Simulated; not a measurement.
# BeSiH (quartet): correlated methods under varied settings at distance Si1–H3 = 4.057 Å

Aim: run BeSiH (quartet) at one geometry under a spread of methods and options, and see what each costs and gives.

Method: the settings change from run to run; program: unnamed code, Gaussian basis.

17 further runs of the same task are left out: 13 that didn't finish, 4 set aside as unsound or not needed. Runs told in other sessions of the task aren't counted.

**1. What is computed**

The geometry derives from a PBE0/def2-TZVP stationary point (not a proven minimum). One bond is set to the value named and the two fragments are kept rigid.

3 atoms, charge 0, spin multiplicity 4.

Atoms are counted from 1 here; the program's logs count them from 0.

Bond lengths: Si1–Be2 2.079 Å.

Geometry (Å):

```xyz
3

Si    0.0000    0.0000   -0.6593
Be    0.0000    0.0000   -2.7385
H     0.0000    0.0000    3.3977
```

**2. CCSD(T)/def2-SVP**

in.yaml

```yaml
crystal:
  periodic: [false, false, false]
  atoms:
    - {symbol: Si, position_ang: [0.000000, 0.000000, -0.659267]}
    - {symbol: Be, position_ang: [0.000000, 0.000000, -2.738467]}
    - {symbol: H, position_ang: [0.000000, 0.000000, 3.397733]}
basis:
  gaussian: {orbitals: def2-SVP}
magnetization: {spin_polarized: false, initial_magnetization: 3}
hamiltonian: {xc: {name: PBE0}}
correlation: {method: ccsd_t, electrons: valence}
scf: {omitted_lower_state_checks: [cluster_reference]}
output: {forces: true}
```

The run is started by

```console
$ dft run in.yaml --threads 1 --pin off --events-out ev --progress --plain --max-ram 2393MiB
```

What it wrote (excerpt; [...] marks lines left out):

```text
Functional definition: PBE0
  name "PBE0"
  cite "Adamo & Barone, J. Chem. Phys. 110, 6158 (1999) doi:10.1063/1.478522"
  cite "Perdew, Burke & Ernzerhof, Phys. Rev. Lett. 77, 3865 (1996) doi:10.1103/PhysRevLett.77.3865"
  parent pbe
[...]
348 factors; integrals over basis functions are off by at most 3.5e-4 eV
[...]
mean field -8281.19822675 eV, -304.3284216354 hartree, gradient 2.6e-6 eV, S^2 3.750000; 4 other end points of the search recorded, 0 dependent functions left out
5 core orbitals not correlated, not the lowest: weight in the atoms' cores, before any rotation towards them, 1.000 or more for the frozen orbitals, at most 0.000 for the correlated occupied ones
reference -8267.13280475 eV, -303.8115269107 hartree; 6, 3 occupied and 21, 24 virtual orbitals, 348 factors
second order -2.62409235 eV of doubles, -0.14416040 eV of singles
cycle   1  -3.06571468 eV  change   -3.0e-1 eV  update   9.0e-2
[...]
cycle  24  -3.31604874 eV  change   -8.3e-8 eV  update   2.6e-7
perturbative correction -0.22761785 eV, -0.0083648016 hartree
[...]
Total energy: -8270.67647134 eV, -303.9417542559 hartree
Atom 0 at     0.000000     0.000000    -0.659267 Å, force    -0.000000    -0.000000     0.911145 eV/Å
Atom 1 at     0.000000     0.000000    -2.738467 Å, force    -0.000000    -0.000000    -0.912867 eV/Å
Atom 2 at     0.000000     0.000000     3.397733 Å, force     0.000000    -0.000000     0.001722 eV/Å
Dipole moment:     0.000000     0.000000    -0.292373 e Å
Checks for a lower state left out: cluster_reference
```

It took 4.4 s on 1 thread of Arm Neoverse V1, shared host.

From the report: correlation -3.5437 eV; T1 0.034; largest double amplitude 0.18. The orbitals are Kohn-Sham ones, so correlation energy and T1 don't compare with those on Hartree-Fock orbitals.

**3. CASSCF(5,9)/6-31G**

in.yaml

```yaml
crystal:
  periodic: [false, false, false]
  atoms:
    - {symbol: Si, position_ang: [0.000000, 0.000000, -0.659267]}
    - {symbol: Be, position_ang: [0.000000, 0.000000, -2.738467]}
    - {symbol: H, position_ang: [0.000000, 0.000000, 3.397733]}
basis:
  gaussian: {orbitals: 6-31G}
magnetization: {spin_polarized: false, initial_magnetization: 3}
correlation: {active_space: {window: {electrons: 5, orbitals: 9}, states: [{multiplicity: 4, weights: [0.5, 1, 1]}]}}
accuracy: high
scf: {lower_state_search: off}
output: {forces: true}
```

Same command.

What it wrote (excerpt; [...] marks lines left out):

```text
Functional definition: HF
  name "HF"
  cite "Fock, Z. Phys. 61, 126 (1930) doi:10.1007/BF01340294"
  parent pbe
[...]
499 factors; integrals over basis functions are off by at most 3.6e-9 eV
[...]
mean field -8269.52012959 eV, -303.8992594804 hartree, gradient 9.4e-8 eV, S^2 3.750000; 0 other end points of the search recorded, 0 dependent functions left out
reference -8269.52012959 eV, -303.8992594804 hartree; 11, 8 occupied and 13, 16 virtual orbitals, 499 factors
state -8271.00207130 eV, -303.9537198337 hartree
state -8270.26784259 eV, -303.9267374264 hartree
state -8270.09570996 eV, -303.9204116689 hartree
[...]
Total energy: -8270.34583528 eV, -303.9296036049 hartree
Atom 0 at     0.000000     0.000000    -0.659267 Å, force     0.000000     0.000000     1.421858 eV/Å
Atom 1 at     0.000000     0.000000    -2.738467 Å, force    -0.000000    -0.000000    -1.423667 eV/Å
Atom 2 at     0.000000     0.000000     3.397733 Å, force    -0.000000    -0.000000     0.001809 eV/Å
Dipole moment:     0.000000     0.000000     0.015158 e Å
Checks for a lower state left out: stability, starts, cluster_reference, orbital_swaps, neighbouring_geometries, increment
```

Wall time 2.8 s (1 thread of Arm Neoverse V1, shared host).

From the report: 1,134 determinants; active occupations (of the averaged states) 1.50, 1.00, 0.99, 0.85, 0.61, 0.02, 0.02, 0.01, 0.00.

**4. CCSDT(Q) on UHF/6-31G**

in.yaml

```yaml
crystal:
  periodic: [false, false, false]
  atoms:
    - {symbol: Si, position_ang: [0.000000, 0.000000, -0.659267]}
    - {symbol: Be, position_ang: [0.000000, 0.000000, -2.738467]}
    - {symbol: H, position_ang: [0.000000, 0.000000, 3.397733]}
basis:
  gaussian: {orbitals: 6-31G}
magnetization: {spin_polarized: true, initial_magnetization: 3}
correlation: {method: ccsdt_q, electrons: outside_noble_gas}
accuracy: high
```

Same command.

What it wrote (excerpt; [...] marks lines left out):

```text
Functional definition: HF
  name "HF"
  cite "Fock, Z. Phys. 61, 126 (1930) doi:10.1007/BF01340294"
  parent pbe
[...]
499 factors; integrals over basis functions are off by at most 3.6e-9 eV
[...]
mean field -8270.29069187 eV, -303.9275771217 hartree, gradient 1.3e-8 eV, S^2 4.572342; 14 other end points of the search recorded, 0 dependent functions left out
determinant -8270.29069187 eV, -303.9275771217 hartree, with singles and doubles -8271.78262342 eV, -303.9824045952 hartree
determinant -8270.09383723 eV, -303.9203428474 hartree, with singles and doubles -8271.19450439 eV, -303.9607916193 hartree
determinant -8269.80698576 eV, -303.9098012503 hartree, with singles and doubles -8271.51493797 eV, -303.9725673362 hartree
determinant -8269.77086760 eV, -303.9084739325 hartree, with singles and doubles -8271.69696526 eV, -303.9792567159 hartree
[...]
determinant -8269.77086760 eV, -303.9084739325 hartree, with singles and doubles -8271.75838125 eV, -303.9815137118 hartree
determinant -8269.56962654 eV, -303.9010784596 hartree, with singles and doubles -8271.80741589 eV, -303.9833157016 hartree
determinant -8269.56962654 eV, -303.9010784596 hartree, with singles and doubles -8271.81192647 eV, -303.9834814623 hartree
6 core orbitals not correlated: weight in the atoms' cores, before any rotation towards them, 1.000 or more for the frozen orbitals, at most 0.000 for the correlated occupied ones
reference -8270.29069187 eV, -303.9275771217 hartree; 5, 2 occupied and 13, 16 virtual orbitals, 499 factors
second order -0.82699758 eV of doubles, -0.00000000 eV of singles
cycle   1  -1.06734562 eV  change   -2.4e-1 eV  update   7.3e-2
[...]
cycle  60  -1.70380109 eV  change  -3.0e-10 eV  update  1.5e-10
perturbative correction -0.01212454 eV, -0.0004455686 hartree
Total energy: -8272.00661750 eV, -303.9906362255 hartree
```

Wall time 4.9 s (1 thread of Arm Neoverse V1, shared host).

From the report: ⟨S²⟩ of the determinant 4.572 (pure quartet: 3.75); correlation -1.7159 eV; T1 0.135; largest double amplitude 0.33. The determinant of CCSDT(Q) (⟨S²⟩ 4.57) is far from a pure spin state, so its energy mixes those of several spin states; high orders of coupled cluster remove much of that, low ones don't.

**5. NEVPT4(SD)(3,9)/6-31G**

in.yaml

```yaml
crystal:
  periodic: [false, false, false]
  atoms:
    - {symbol: Si, position_ang: [0.000000, 0.000000, -0.659267]}
    - {symbol: Be, position_ang: [0.000000, 0.000000, -2.738467]}
    - {symbol: H, position_ang: [0.000000, 0.000000, 3.397733]}
basis:
  gaussian: {orbitals: 6-31G}
magnetization: {spin_polarized: false, initial_magnetization: 3}
hamiltonian: {pseudopotentials: {relativity: scalar}}
correlation: {method: fic_nevpt4_sd, electrons: outside_noble_gas, active_space: {window: {electrons: 3, orbitals: 9}, states: [{multiplicity: 4, weights: [1, 1]}]}}
accuracy: high
```

Same command.

What it wrote (excerpt; [...] marks lines left out):

```text
Functional definition: HF
  name "HF"
  cite "Fock, Z. Phys. 61, 126 (1930) doi:10.1007/BF01340294"
  parent pbe
[...]
499 factors; integrals over basis functions are off by at most 3.6e-9 eV
[...]
mean field -8284.42580221 eV, -304.4470328457 hartree, gradient 9.2e-8 eV, S^2 3.750000; 7 other end points of the search recorded, 0 dependent functions left out
reference -8284.42580221 eV, -304.4470328457 hartree; 11, 8 occupied and 13, 16 virtual orbitals, 499 factors
state -8284.42138311 eV, -304.4468704468 hartree
state -8284.41501817 eV, -304.4466365397 hartree
state -8284.42138311 eV, -304.4468704468 hartree; corrected -8285.82049244 eV, -304.4982867662 hartree
state -8284.41501817 eV, -304.4466365397 hartree; corrected -8285.81080837 eV, -304.4979308833 hartree
Total energy: -8285.81565040 eV, -304.4981088248 hartree
Relativity: scalar
```

It took 4.3 s on 1 thread of Arm Neoverse V1, shared host; peak memory 0.3 GiB.

From the report: 40 determinants; active occupations (of the averaged states) 1.00, 1.00, 0.50, 0.50, 0.00, 0.00, 0.00, 0.00, 0.00.

**6. The runs in one table**

Where basis and cores are those of an earlier FCI/6-31G run (-8272.0032 eV), and the records show the same count of frozen orbitals and kind of state, the miss against it is given; a blank cell means that this couldn't be shown.

| level | correlated | functions | energy (eV) | from FCI (meV) | time |
| --- | --- | --- | --- | --- | --- |
| CCSD(T)/def2-SVP (on PBE0 orbitals) | valence | 32 | -8270.6765 |  | 4.4 s |
| CASSCF(5,9)/6-31G (mean of several states) |  | 24 | -8270.3458 |  | 2.8 s |
| CCSDT(Q) on UHF/6-31G | outside noble gas | 24 | -8272.0066 | -3.5 | 4.9 s |
| NEVPT4(SD)(3,9)/6-31G (mean of several states, relativity set) | outside noble gas | 24 | -8285.8157 |  | 4.3 s |

**7. Results**

| quantity | value |
| --- | --- |
| runs | 4 |
| quickest | CASSCF(5,9)/6-31G (mean of several states), 2.8 s |
| slowest | CCSDT(Q) on UHF/6-31G, 4.9 s |

What this shows: Total energies in different bases, with other cores or another treatment of relativity can't be set against each other. The times lie within a factor of two.
